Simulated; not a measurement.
# ScAl2: symmetry broken, then relaxed, part 4 of 4

The task, for ScAl2: break the symmetry and see whether a relaxation comes back and disturb the structure and relax it again.

DFT PBEsol, scalar-relativistic, plane waves, PAW. Earlier steps stand in the parts before.

### Step 11. A further run, with the input changed

Contents of input.yaml:

```yaml
crystal:
  lattice:
    - [-0.0006787651, 3.7634754053, 3.7637442259]
    - [3.7634659586, -0.0005702328, 3.7636356936]
    - [3.7628663166, 3.762767231, 2.94091e-05]
  atoms:
    - { symbol: Sc, position: [0.5000037682, 0.5000328517, 0.499972749] }
    - { symbol: Sc, position: [0.7499568524, 0.7500047147, 0.7500113799] }
    - { symbol: Al, position: [0.1250480823, 0.124927125, 0.1250246593] }
    - { symbol: Al, position: [0.62500874, 0.1250978591, 0.1249390636] }
    - { symbol: Al, position: [0.1249014741, 0.6249935135, 0.1250523724] }
    - { symbol: Al, position: [0.1250810832, 0.124943936, 0.6249997758] }
basis:
  ecutwfc: 420
kpoints:
  mp_grid: { grid: [8, 8, 8] }
hamiltonian:
  xc: pbesol
scf:
  occupations: { method: gaussian, width: 5.0 }
  max_iter: 100
output:
  forces: true
  eigenvalues: true
  stress: true
```

Launch:

```bash
$ dft run input.yaml --threads 2 --pin off --max-ram 5120MiB --backend cpu --events-out ev --progress --plain --runs-dir out
```

Output, shortened:

```text
Warning: 1 symmetry operations that the atoms keep within the bar at which the run's group was sought (crystal.symmetry.tolerance 1.0e-5, or twice it) were not taken beside the 1 unitary ones that the detection took (of a slab, those that keep its plane). If the more symmetric cell is [...]
Warning: RAYON_NUM_THREADS=2 ignored (pool sized by the plan → 2); use --threads N
band count auto-derived: 51 (N_el = 34.0; filled up to band 17; 23 by the electrons, moments and atoms)
[...]
Pseudopotentials: kind: paw
Pseudopotential: Sc, paw, valence charge 11, recommended cutoff 420 eV (normal), Sc.paw
[...]
Fermi energy:    8.854489 eV
[...]
--- Forces (eV/Å), atoms counted from 1 ---
  atom   1  Sc    -0.00005123     0.00044444    -0.00099038
  atom   2  Sc    -0.00032116     0.00064955     0.00101692
  atom   3  Al     0.00058588    -0.00058549     0.00039526
  atom   4  Al    -0.00034798     0.00005957    -0.00038384
  atom   5  Al    -0.00046557     0.00010545     0.00031289
  atom   6  Al     0.00059975    -0.00067399    -0.00034985
[...]
--- Stress (GPa, compression-positive) ---
       19.825365       0.016182       0.001013
        0.016182      19.827219      -0.001754
        0.001013      -0.001754      19.822201
  P = ⅓ Tr σ = 19.8249 GPa (198.249 kbar)
--- Band table (eV; the first three rows and the last of 260) ---
[...]
```

It took 26 s on 2 threads of Intel Xeon 6975P-C (Granite Rapids), shared host; peak memory 1.3 GiB.

### Step 12. Can this result be trusted?

The program finished normally, with warnings (near symmetry operations not taken). It gives a pressure of 20 GPa, far from the sound run.

In the input, scf.occupations.width is 5.0. The width is far wider than usual, so occupations near the Fermi level are blurred and the entropy term grows.

The way back: set scf.occupations.width to 0.15.

```csv
run,ending,energy change,pressure (GPa),gap (eV),force (eV/Å),cycles,time
step 10,converged,0,0.0,0.00,0.00,-,71 s
altered,converged,-203.0 meV/atom (σ→0),19.8,0.00,0.00,7,26 s
```

Changing the smearing moves the energy by -203.0 meV/atom (σ→0 values), and the pressure goes from 0.0 to 19.8 GPa.

### Step 13. Results

What follows sums up all 4 parts. Changes of volume or cell count from the first structure of part 1.

| quantity | value |
| --- | --- |
| cost of the disturbance (symmetry broken, then relaxed, step 4) | 1.7 meV/atom |
| end of the relaxation, from the reference (symmetry broken, then relaxed, step 4) | +0.0 meV/atom |
| final space group (symmetry broken, then relaxed, step 4) | Fd-3m (tolerance 0.05 Å; reference Fd-3m) |
| volume change (symmetry broken, then relaxed, step 4) | +0.02 % |
| cost of the disturbance (symmetry broken, then relaxed, step 7) | 170.8 meV/atom |
| end of the relaxation, from the reference (symmetry broken, then relaxed, step 7) | +0.0 meV/atom |
| final space group (symmetry broken, then relaxed, step 7) | Fd-3m (tolerance 0.05 Å; reference Fd-3m) |
| volume change (symmetry broken, then relaxed, step 7) | +0.01 % |
| step 3, run with accuracy low, ecutwfc left out (against step 2) | 0.0 meV/atom |
| step 9, run with lower_state_search standard (against step 8) | 0.0 meV/atom |
| step 11, run with occupations.width 5.0 (against step 10) | converged, 7 SCF cycles; not a sound result |

What this shows: Symmetry broken, then relaxed, step 4: it comes back to the reference (within 1.5 meV/atom), so the structure resists this disturbance. Symmetry broken, then relaxed, step 7: the relaxation returns to the undisturbed structure, within 1.5 meV/atom: a sign of a true local minimum against this disturbance.
